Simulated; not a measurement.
# TbBeC: one candidate of a structure search

Aim: relax a trial structure of TbBeC and see where it ends.

Program: an electronic-structure code. Level of theory: DFT PBE, scalar-relativistic, plane waves, PAW; 4f electrons in the core of a trivalent norm-conserving potential. These are calculated values, not measurements.

1 further run of the same task is left out (it didn't finish).

## 1. The system as given

Symmetry: P-6m2, No. 187, hexagonal system. Conventional cell: a = 3.670 Å, b = 3.670 Å, c = 3.604 Å, α = 90.00°, β = 90.00°, γ = 120.00°. Around Tb (site symmetry -6m2) lie 6 Be at 2.78 Å and 6 C at 2.78 Å. Around Be (site symmetry -6m2) lie 3 C at 2.12 Å. Around C (site symmetry -6m2) lie 3 Be at 2.12 Å and 6 Tb at 2.78 Å.

Structure file:

```
Tb Be C
1.0
     3.66971    0.00000    0.00000
    -1.83485    3.17806    0.00000
     0.00000    0.00000    3.60422
Tb Be C
1 1 1
Direct
  0.00000 0.00000 0.50000
  0.33333 0.66667 0.00000
  0.66667 0.33333 0.00000
```

Recipe of the guess: species swapped into a database cell of GdNiAs (P-6m2, No. 187), with Tb on the Gd sites, Be on the Ni sites and C on the As sites. The dimensions are guesses.

## 2. The guess as it stands, on a coarse mesh

The input, input.yaml:

```yaml
crystal:
  lattice:
    - [3.66970922, 0.0, 0.0]
    - [-1.83485461, 3.17806141, 0.0]
    - [0.0, 0.0, 3.60422447]
  atoms:
    - { symbol: Tb, position: [0.0, 0.0, 0.5] }
    - { symbol: Be, position: [0.33333333, 0.66666667, 0.0] }
    - { symbol: C, position: [0.66666667, 0.33333333, 0.0] }
basis:
  ecutwfc: 690
kpoints:
  mp_grid: { grid: [6, 6, 6] }
hamiltonian:
  xc: pbe
  pseudopotentials:
    kind: paw
    paw: { Tb: "pseudopotentials/pbe/nc/lanthanide_3plus/Tb.nc.paw" }
scf:
  occupations: { method: gaussian, width: 0.1 }
  lower_state_search: "off"
output:
  forces: true
  stress: true
  eigenvalues: true
```

Command:

```
$ dft run input.yaml --threads 1 --pin off --max-ram 2560MiB --backend cpu --events-out ev --progress --plain --runs-dir out
```

What it wrote (excerpt; [...] marks lines left out):

```text
[...]
SCF converged after 6 iterations
Free energy (F): -1504.275082 eV
[...]
E sigma→0 (E₀):  -1504.272668 eV
Entropy (-TS):   -0.004827 eV (-1.609 meV/atom)
Fermi energy:    10.591872 eV
[...]
--- Forces (eV/Å), atoms counted from 1 ---
  atom   1  Tb     0.00000000     0.00000000     0.00000000
  atom   2  Be    -0.00000000    -0.00000000     0.00000000
  atom   3  C      0.00000000     0.00000000     0.00000000
[...]
--- Stress (GPa, compression-positive) ---
      -21.935270      -0.000000       0.000000
        0.000000     -21.935270       0.000000
        0.000000       0.000000       5.054452
  P = ⅓ Tr σ = -12.9387 GPa (-129.387 kbar)
--- Band table (eV; the first three rows and the last of 28) ---
  k-point 0: bands = ["-34.3002", "-11.0380", "-10.8576", "-10.8576", "-0.2604", "8.8302", "8.8302", "10.1926", "10.2120", "12.0055", "14.8194", "14.8194", "15.8481"]
[...]
```

It took 2.5 s on 1 thread of Arm Neoverse V2, shared host; peak memory 0.31 GiB.

The probe gives pressure -12.9 GPa, largest force 0.00 eV/Å, gap on this mesh none (metal). A cheap, loose relaxation comes first.

## 3. Coarse relaxation

Changes to input.yaml since step 2:

```diff
@@ -25 +25,6 @@
   eigenvalues: true
+relax:
+  adjacent_minimum: "off"
+  f_tol: 0.04
+  max_steps: 70
+  cell: { stress_tol: 0.4 }
```

Command:

```
$ dft run input.yaml --threads 1 --pin off --max-ram 2560MiB --backend cpu --events-out ev --progress --plain --runs-dir out
```

What it wrote:

```text
Warning: RAYON_NUM_THREADS=1 ignored (pool sized by the plan → 1); use --threads N
Tb: read from a norm-conserving record beside PAW files; such a site has no one-centre terms, and under a hybrid no exact exchange with its core (scaled_semilocal), whatever hamiltonian.pseudopotentials.frozen_core_exchange says
Engine: dft, aarch64-unknown-linux-gnu
Pseudopotentials: kind: paw
Pseudopotential: Tb, nc, valence charge 11, recommended cutoff 680.284656 eV (normal), <dir>
Pseudopotential: Be, paw, valence charge 2, recommended cutoff 420 eV (normal), Be.paw
Pseudopotential: C, paw, valence charge 4, recommended cutoff 420 eV (normal), C.paw
Functional definition: PBE
  parameter kappa = 0.804
  parameter beta = 0.06672455060314922
  exchange = pbe_x(kappa = kappa, mu = beta*pi^2/3)
  correlation = pbe_c(beta = beta)
Crystal: 3 atoms, lattice volume = 42.034 Å³
Basis set: ecut = 690 eV, 1725 PW (Γ), exchange–correlation on 64×64×64 points (8 copies of the dense FFT grid, shifted against one another)
Bands: 13, of which v1, the nominal top of the filled ones, is band 9 counted from 1 (8 counted from 0)
Symmetry: 12 space group operations
Space group: P-6m2 (ITA 187), of the structure as read, at distance tolerance 3.5e-5 Å
k-points: 28 of 216 (time reversal used)
Non-local potential: Tb, projectors of the file, l = 0: 2, l = 1: 2, l = 2: 2, l = 3: 1
Non-local potential: Be, projectors of the file, l = 0: 2, l = 1: 2, l = 2: 1
Non-local potential: C, projectors of the file, l = 0: 2, l = 1: 2, l = 2: 1
PAW form: soft (Blöchl's): semilocal exchange-correlation on the pseudo side does not see the compensation charge
PAW one-centre angular grid: Be, 110 points (default); XC on 64 Gauss nodes
PAW one-centre angular grid: C, 110 points (default); XC on 64 Gauss nodes
Initial density: superposition of atomic densities (chi_scale 0.1, normalization cell, long waves kept (reshape's long-wave potential 0.01 eV rms))
Initial wavefunctions: pseudopotential atomic-orbital guess
Functional: x = pbe(κ = 0.804, μ = 0.2195149727645171), c = pbe(β = 0.06672455060314922)
SCF iter   1: F=—  HF=-1504.633049 eV  |F-HF|=—  |Δ(HF+E_count)|=         —  Δρ=4.29e-2  dr2=1.57e0  ethr=3.10e-3  ⟨swp⟩=6.2  Hψ=2360  notcnv=0
preconditioner: auto → none  [metal: Δε(μ)=0.098 eV  Ē_g=15.023 eV  σ=0.100 eV  W_gap=0.43  n_scr=8 (ndim 8)  ℏωp=22.2 eV  f_vac=0.000  D(μ)=1.27/eV (n_scr^D=8)  sad-step TF]
SCF iter   2: F=—  HF=-1504.426607 eV  |F-HF|=—  |Δ(HF+E_count)|=   2.06e-1  Δρ=2.76e-2  dr2=6.60e-1  ethr=3.10e-3  ⟨swp⟩=1.5  Hψ=629  notcnv=0  defer=1
SCF iter   3: F=—  HF=-1504.274529 eV  |F-HF|=—  |Δ(HF+E_count)|=   1.52e-1  Δρ=1.55e-3  dr2=8.20e-4  ethr=3.10e-3  ⟨swp⟩=2.8  Hψ=613  notcnv=0  defer=1
SCF iter   4: F=—  HF=-1504.275077 eV  |F-HF|=—  |Δ(HF+E_count)|=   5.48e-4  Δρ=4.20e-4  dr2=5.86e-5  ethr=4.82e-6  ⟨swp⟩=3.0  Hψ=769  notcnv=0  defer=10
SCF iter   5: F=—  HF=-1504.275082 eV  |F-HF|=—  |Δ(HF+E_count)|=   5.27e-6  Δρ=7.49e-5  dr2=3.48e-6  ethr=3.45e-7  ⟨swp⟩=2.6  Hψ=561  notcnv=0  defer=10
SCF iter   6: F=-1504.275082 eV  HF=-1504.275082 eV  |F-HF|=2.72e-9  |Δ(HF+E_count)|=   4.49e-7  Δρ=7.19e-6  dr2=7.52e-9  ethr=5.88e-10  ⟨swp⟩=7.3  Hψ=2207  notcnv=0
SCF 1 converged in 6 iterations: F = -1504.275082 eV  dr2 = 7.52e-9
relax step   1: F+E_penalty+E_count = -1504.27508186 eV  Δ(F+E_penalty+E_count) = +0.000e0 eV  max|allowed force component| = 3.701e-16 eV/Å  Δτ_max = 0.0000 Å  P = -12.939 GPa  Ω = 42.034 Å³  (6 SCF iters, dr2 threshold 1.00e-7 eV, accepted)
Crystal: 3 atoms, lattice volume = 38.816 Å³
Basis set: ecut = 690 eV, 1605 PW (Γ), exchange–correlation on 64×64×64 points (8 copies of the dense FFT grid, shifted against one another)
Initial density: handed on by an earlier stage of this run
Initial wavefunctions: those handed on with the density
iter 1 solved again at ethr=4.23e-4 eV; its pass at ethr=3.10e-3 eV (dr2=7.19e-2 eV) is discarded
SCF iter   1: F=—  HF=-1504.735731 eV  |F-HF|=—  |Δ(HF+E_count)|=         —  Δρ=1.08e-2  dr2=7.18e-2  ethr=4.23e-4  ⟨swp⟩=1.2  Hψ=3079  notcnv=0
preconditioner: auto → none  [insulator: Δε(μ)=0.231 eV  Ē_g=15.430 eV  σ=0.100 eV  W_gap=0.88  n_scr=8 (ndim 8)  ℏωp=23.1 eV  f_vac=0.000  D(μ)=0.63/eV (n_scr^D=2)  ε∞_Penn≈3.2]
SCF iter   2: F=—  HF=-1504.724733 eV  |F-HF|=—  |Δ(HF+E_count)|=   1.10e-2  Δρ=7.92e-3  dr2=3.57e-2  ethr=4.22e-4  ⟨swp⟩=2.4  Hψ=633  notcnv=0
SCF iter   3: F=—  HF=-1504.716700 eV  |F-HF|=—  |Δ(HF+E_count)|=   8.03e-3  Δρ=2.18e-3  dr2=1.45e-3  ethr=2.10e-4  ⟨swp⟩=1.9  Hψ=610  notcnv=0
SCF iter   4: F=—  HF=-1504.716367 eV  |F-HF|=—  |Δ(HF+E_count)|=   3.33e-4  Δρ=5.75e-4  dr2=5.91e-5  ethr=8.52e-6  ⟨swp⟩=2.6  Hψ=516  notcnv=0
SCF iter   5: F=—  HF=-1504.716370 eV  |F-HF|=—  |Δ(HF+E_count)|=   3.07e-6  Δρ=9.81e-5  dr2=1.26e-6  ethr=3.47e-7  ⟨swp⟩=2.8  Hψ=606  notcnv=0
SCF iter   6: F=-1504.716371 eV  HF=-1504.716371 eV  |F-HF|=3.86e-9  |Δ(HF+E_count)|=   5.83e-7  Δρ=8.38e-6  dr2=1.48e-8  ethr=1.76e-9  ⟨swp⟩=7.3  Hψ=2042  notcnv=0
SCF 2 converged in 6 iterations: F = -1504.716371 eV  dr2 = 1.48e-8
relax step   2: F+E_penalty+E_count = -1504.71637078 eV  Δ(F+E_penalty+E_count) = -4.413e-1 eV  max|allowed force component| = 2.837e-16 eV/Å  Δτ_max = 0.0000 Å  P = -4.816 GPa  Ω = 38.816 Å³  energy of the carried Pulay correction = +2.135e-4 eV  (6 SCF iters, dr2 threshold 3.00e-7 eV, accepted)
Crystal: 3 atoms, lattice volume = 37.673 Å³
Basis set: ecut = 690 eV, 1511 PW (Γ), exchange–correlation on 64×64×64 points (8 copies of the dense FFT grid, shifted against one another)
iter 1 solved again at ethr=2.72e-4 eV; its pass at ethr=3.10e-3 eV (dr2=4.63e-2 eV) is discarded
SCF iter   1: F=—  HF=-1504.842981 eV  |F-HF|=—  |Δ(HF+E_count)|=         —  Δρ=9.35e-3  dr2=4.63e-2  ethr=2.72e-4  ⟨swp⟩=1.2  Hψ=3124  notcnv=0
preconditioner: auto → none  [metal: Δε(μ)=0.019 eV  Ē_g=15.541 eV  σ=0.100 eV  W_gap=0.11  n_scr=8 (ndim 8)  ℏωp=23.4 eV  f_vac=0.000  D(μ)=1.36/eV (n_scr^D=8)]
SCF iter   2: F=—  HF=-1504.836006 eV  |F-HF|=—  |Δ(HF+E_count)|=   6.98e-3  Δρ=6.60e-3  dr2=2.35e-2  ethr=2.72e-4  ⟨swp⟩=2.1  Hψ=622  notcnv=0
SCF iter   3: F=—  HF=-1504.830864 eV  |F-HF|=—  |Δ(HF+E_count)|=   5.14e-3  Δρ=2.32e-3  dr2=1.27e-3  ethr=1.38e-4  ⟨swp⟩=1.9  Hψ=558  notcnv=0
SCF iter   4: F=—  HF=-1504.830563 eV  |F-HF|=—  |Δ(HF+E_count)|=   3.02e-4  Δρ=5.80e-4  dr2=4.94e-5  ethr=7.47e-6  ⟨swp⟩=2.6  Hψ=542  notcnv=0
SCF iter   5: F=—  HF=-1504.830570 eV  |F-HF|=—  |Δ(HF+E_count)|=   7.75e-6  Δρ=1.10e-4  dr2=1.38e-6  ethr=2.90e-7  ⟨swp⟩=2.7  Hψ=608  notcnv=0
SCF iter   6: F=-1504.830571 eV  HF=-1504.830571 eV  |F-HF|=6.64e-9  |Δ(HF+E_count)|=   6.37e-7  Δρ=9.98e-6  dr2=1.80e-8  ethr=1.76e-9  ⟨swp⟩=7.1  Hψ=2089  notcnv=0
SCF 3 converged in 6 iterations: F = -1504.830571 eV  dr2 = 1.80e-8
relax step   3: F+E_penalty+E_count = -1504.83057101 eV  Δ(F+E_penalty+E_count) = -1.142e-1 eV  max|allowed force component| = 1.480e-16 eV/Å  Δτ_max = 0.0000 Å  P = -0.990 GPa  Ω = 37.673 Å³  energy of the carried Pulay correction = +2.952e-4 eV  (6 SCF iters, dr2 threshold 3.00e-7 eV, accepted)
Crystal: 3 atoms, lattice volume = 37.066 Å³
iter 1 solved again at ethr=5.32e-6 eV; its pass at ethr=3.10e-3 eV (dr2=9.05e-4 eV) is discarded
SCF iter   1: F=—  HF=-1504.831986 eV  |F-HF|=—  |Δ(HF+E_count)|=         —  Δρ=1.41e-3  dr2=9.35e-4  ethr=5.32e-6  ⟨swp⟩=3.2  Hψ=2939  notcnv=0
preconditioner: auto → none  [metal: Δε(μ)=0.023 eV  Ē_g=15.602 eV  σ=0.100 eV  W_gap=0.13  n_scr=8 (ndim 8)  ℏωp=23.6 eV  f_vac=0.000  D(μ)=1.25/eV (n_scr^D=8)]
SCF iter   2: F=—  HF=-1504.831912 eV  |F-HF|=—  |Δ(HF+E_count)|=   7.46e-5  Δρ=9.84e-4  dr2=5.32e-4  ethr=5.32e-6  ⟨swp⟩=2.0  Hψ=490  notcnv=0
SCF iter   3: F=—  HF=-1504.831791 eV  |F-HF|=—  |Δ(HF+E_count)|=   1.21e-4  Δρ=3.27e-4  dr2=1.79e-5  ethr=3.13e-6  ⟨swp⟩=2.1  Hψ=462  notcnv=0
SCF iter   4: F=—  HF=-1504.831794 eV  |F-HF|=—  |Δ(HF+E_count)|=   3.79e-6  Δρ=3.44e-5  dr2=1.49e-7  ethr=1.76e-9  ⟨swp⟩=5.5  Hψ=2246  notcnv=0
SCF iter   5: F=-1504.831794 eV  HF=-1504.831794 eV  |F-HF|=6.33e-9  |Δ(HF+E_count)|=   1.00e-7  Δρ=7.51e-6  dr2=7.63e-9  ethr=8.79e-10  ⟨swp⟩=2.9  Hψ=1312  notcnv=0
SCF 4 converged in 5 iterations: F = -1504.831794 eV  dr2 = 7.63e-9
relax step   4: F+E_penalty+E_count = -1504.83179444 eV  Δ(F+E_penalty+E_count) = -1.223e-3 eV  max|allowed force component| = 1.974e-16 eV/Å  Δτ_max = 0.0000 Å  P = +1.240 GPa  Ω = 37.066 Å³  energy of the carried Pulay correction = +3.377e-4 eV  (5 SCF iters, dr2 threshold 3.00e-7 eV, accepted)
Crystal: 3 atoms, lattice volume = 37.394 Å³
iter 1 solved again at ethr=2.87e-6 eV; its pass at ethr=3.10e-3 eV (dr2=4.89e-4 eV) is discarded
SCF iter   1: F=—  HF=-1504.833255 eV  |F-HF|=—  |Δ(HF+E_count)|=         —  Δρ=8.59e-4  dr2=4.80e-4  ethr=2.87e-6  ⟨swp⟩=2.0  Hψ=2646  notcnv=0
preconditioner: auto → none  [metal: Δε(μ)=0.088 eV  Ē_g=15.553 eV  σ=0.100 eV  W_gap=0.39  n_scr=8 (ndim 8)  ℏωp=23.5 eV  f_vac=0.000  D(μ)=1.22/eV (n_scr^D=8)]
SCF iter   2: F=—  HF=-1504.833211 eV  |F-HF|=—  |Δ(HF+E_count)|=   4.43e-5  Δρ=6.89e-4  dr2=2.87e-4  ethr=2.82e-6  ⟨swp⟩=2.1  Hψ=492  notcnv=0
SCF iter   3: F=—  HF=-1504.833148 eV  |F-HF|=—  |Δ(HF+E_count)|=   6.23e-5  Δρ=1.16e-4  dr2=3.66e-6  ethr=1.69e-6  ⟨swp⟩=2.1  Hψ=467  notcnv=0
SCF iter   4: F=-1504.833148 eV  HF=-1504.833148 eV  |F-HF|=2.20e-8  |Δ(HF+E_count)|=   6.21e-7  Δρ=2.44e-5  dr2=1.16e-7  ethr=1.76e-9  ⟨swp⟩=4.6  Hψ=2082  notcnv=0
SCF 5 converged in 4 iterations: F = -1504.833148 eV  dr2 = 1.16e-7
relax step   5: F+E_penalty+E_count = -1504.83314772 eV  Δ(F+E_penalty+E_count) = -1.353e-3 eV  max|allowed force component| = 1.974e-16 eV/Å  Δτ_max = 0.0000 Å  P = +0.016 GPa  Ω = 37.394 Å³  energy of the carried Pulay correction = +3.145e-4 eV  (4 SCF iters, dr2 threshold 3.00e-7 eV, accepted)
Basis set: ecut = 690 eV, 1511 PW (Γ), exchange–correlation on 60×60×72 points (8 copies of the dense FFT grid, shifted against one another)
Initial wavefunctions: pseudopotential atomic-orbital guess (no wavefunctions were taken with the density)
iter 1 solved again at ethr=1.08e-7 eV; its pass at ethr=3.10e-3 eV (dr2=1.83e-5 eV) is discarded
SCF iter   1: F=—  HF=-1504.833228 eV  |F-HF|=—  |Δ(HF+E_count)|=         —  Δρ=7.67e-5  dr2=2.47e-7  ethr=1.08e-7  ⟨swp⟩=4.0  Hψ=3613  notcnv=0
preconditioner: auto → none  [metal: Δε(μ)=0.025 eV  Ē_g=15.563 eV  σ=0.100 eV  W_gap=0.14  n_scr=8 (ndim 8)  ℏωp=23.5 eV  f_vac=0.000  D(μ)=1.22/eV (n_scr^D=8)]
SCF iter   2: F=—  HF=-1504.833231 eV  |F-HF|=—  |Δ(HF+E_count)|=   3.08e-6  Δρ=3.83e-5  dr2=5.63e-8  ethr=1.45e-9  ⟨swp⟩=2.7  Hψ=635  notcnv=0
SCF iter   3: F=—  HF=-1504.833231 eV  |F-HF|=—  |Δ(HF+E_count)|=   2.56e-7  Δρ=7.74e-6  dr2=3.35e-8  ethr=3.31e-10  ⟨swp⟩=2.3  Hψ=572  notcnv=0
SCF iter   4: F=-1504.833231 eV  HF=-1504.833231 eV  |F-HF|=8.21e-11  |Δ(HF+E_count)|=   5.63e-9  Δρ=1.59e-6  dr2=6.38e-10  ethr=1.13e-11  ⟨swp⟩=5.0  Hψ=1926  notcnv=0
SCF 6 converged in 4 iterations: F = -1504.833231 eV  dr2 = 6.38e-10
relax step   6: F+E_penalty+E_count = -1504.83323104 eV  Δ(F+E_penalty+E_count) = -8.332e-5 eV  max|allowed force component| = 1.665e-16 eV/Å  Δτ_max = 0.0000 Å  P = +0.024 GPa  Ω = 37.394 Å³  stress off target by 9.81e-2 GPa  SCF on the basis re-selected at this cell (its energy is not comparable with the rows above)  (4 SCF iters)
basis re-selected at this cell: Δ(F+E_penalty+E_count) = -8.332e-5 eV, ΔP = +0.008 GPa vs the last step (what re-selecting the basis moved, of the pressure what is left beyond the Pulay correction that the steps carried, after the strain that the cell walked since its last selection, with what the two solves' SCF thresholds leave and, on support functions, any second-order correction that the steps lacked; it is no measure of the basis error at this ecutwfc). The dense FFT grid was sized anew with the basis: this SCF ran on 30×30×36 points, the steps before it on 32×32×32, so part of this shift can come from that change (see relax.cell in the input reference). This SCF's stress stands 9.81e-2 GPa from its target on what of the cell is left free (relax.cell.stress_tol is 4.00e-1 GPa) and its largest allowed force component is 1.67e-16 eV/Å (relax.f_tol is 4.00e-2 eV/Å): within both
SCF converged after 4 iterations
Free energy (F): -1504.833231 eV
Harris-Foulkes:  -1504.833231 eV  (|F-HF|=8.21e-11)
Internal energy: -1504.827137 eV  (E = F + TS)
E sigma→0 (E₀):  -1504.830184 eV
Entropy (-TS):   -0.006094 eV (-2.031 meV/atom)
Fermi energy:    12.022229 eV
--- Per-component energies (eV) ---
  E_band       = -49.719210
  E_kinetic    = 390.840981
  E_local      = -493.402374  (includes V_loc(G=0)·N_el)
  E_nonlocal   = 62.511434
  E_hartree    = 138.590083
  E_xc         = -362.608068
  E_vxc        = -279.646499  (∫ρ·V_xc dr)
  E_paw        = -158.110140  (= ΣΔE_a)
  E_vpaw       = -7.202892  (= ΣTr[D̂ρ^β])
  E_aug_tail   = 0.000001  (compensation charges beyond the density's cutoff)
  E_ewald      = -1082.649055
  E_smearing   = -0.006094  (= −TS)
  E_closure    = 0.000000  (closes the sum)
  Σ components = -1504.833231   (vs F -1504.833231, Δ=0.00e0)
--- Forces (eV/Å), atoms counted from 1 ---
  atom   1  Tb    -0.00000000     0.00000000     0.00000000
  atom   2  Be     0.00000000    -0.00000000     0.00000000
  atom   3  C     -0.00000000     0.00000000     0.00000000
  max |Σ_I F_I| component: 1.85e-16 eV/Å
--- Stress (GPa, compression-positive) ---
       -0.012840       0.000000       0.000000
        0.000000      -0.012840       0.000000
        0.000000       0.000000       0.098124
  P = ⅓ Tr σ = 0.0241 GPa (0.241 kbar)
--- Band table (eV; the first three rows and the last of 28) ---
  k-point 0: bands = ["-32.5700", "-9.4375", "-8.9416", "-8.9416", "0.7523", "10.8838", "10.8838", "10.9581", "11.0386", "15.6114", "16.5867", "16.5867", "17.8956"]
  k-point 1: bands = ["-32.5673", "-9.5369", "-8.9357", "-8.9357", "1.0878", "9.2279", "11.0468", "11.0468", "12.6779", "15.7753", "15.7753", "16.0399", "17.2862"]
  k-point 2: bands = ["-32.5617", "-9.7260", "-8.9238", "-8.9238", "1.8564", "7.6473", "11.4307", "11.4307", "14.2130", "14.9174", "14.9174", "16.0231", "16.0231"]
  k-point 27: bands = ["-32.4536", "-9.6481", "-9.6366", "-9.4820", "2.4458", "7.1515", "9.1442", "10.4190", "11.9975", "17.6267", "18.3855", "19.0672", "19.0816"]
--- Relaxed structure (5 steps of the walk, 5 accepted, 1 SCFs on fresh bases) ---
  F+E_penalty+E_count = -1504.83323104 eV   max|allowed force component| = 1.665e-16 eV/Å   (the final SCF, on the basis selected at the relaxed cell)
  cell:  # Å, volume = 37.3942 Å³
    - [3.363155993833719, 2.1681979996541854e-33, 0.0]
    - [-1.6815779969168596, 2.912578527549902, 0.0]
    - [0.0, 0.0, 3.817506992601281]
  atoms:
    - { symbol: Tb, position: [3.2067825000172116e-33, 6.0870114946162056e-33, 0.5] }
    - { symbol: Be, position: [0.3333333333333333, 0.6666666666666666, 0.0] }
    - { symbol: C, position: [0.6666666666666666, 0.3333333333333333, 0.0] }
```

Run time: 18 s. Hardware: 1 thread of Arm Neoverse V2, shared host; peak memory 0.33 GiB.

The steps of the relaxation:

| step | E - E(step 1) (eV/cell) | largest force component (eV/Å) | pressure (GPa) | volume (Å³) |
| --- | --- | --- | --- | --- |
| 1 | 0.0000 | 0.0000 | -12.94 | 42.03 |
| 2 | -0.4413 | 0.0000 | -4.82 | 38.82 |
| 3 | -0.5555 | 0.0000 | -0.99 | 37.67 |
| 4 | -0.5567 | 0.0000 | 1.24 | 37.07 |
| 5 | -0.5581 | 0.0000 | 0.02 | 37.39 |
| 6 | -0.5581 | 0.0000 | 0.02 | 37.39 |

Step 1 is the start. Step 6 repeats the geometry before it on a plane-wave basis chosen anew for that cell, so its energy need not be comparable with the rows above.

|  | before | after | change |
| --- | --- | --- | --- |
| a (Å) | 3.670 | 3.363 | -8.4 % |
| b (Å) | 3.670 | 3.363 | -8.4 % |
| c (Å) | 3.604 | 3.818 | +5.9 % |
| volume (Å³/atom) | 14.01 | 12.46 | -11.0 % |
| shortest distance (Å) | 2.119 | 1.942 | -8.4 % |
| space group (0.01 Å) | P-6m2 | P-6m2 | same |

The run keeps the 12 symmetry operations of the start, so it could not have lowered the symmetry.

(Continued in part 2 of 2.)
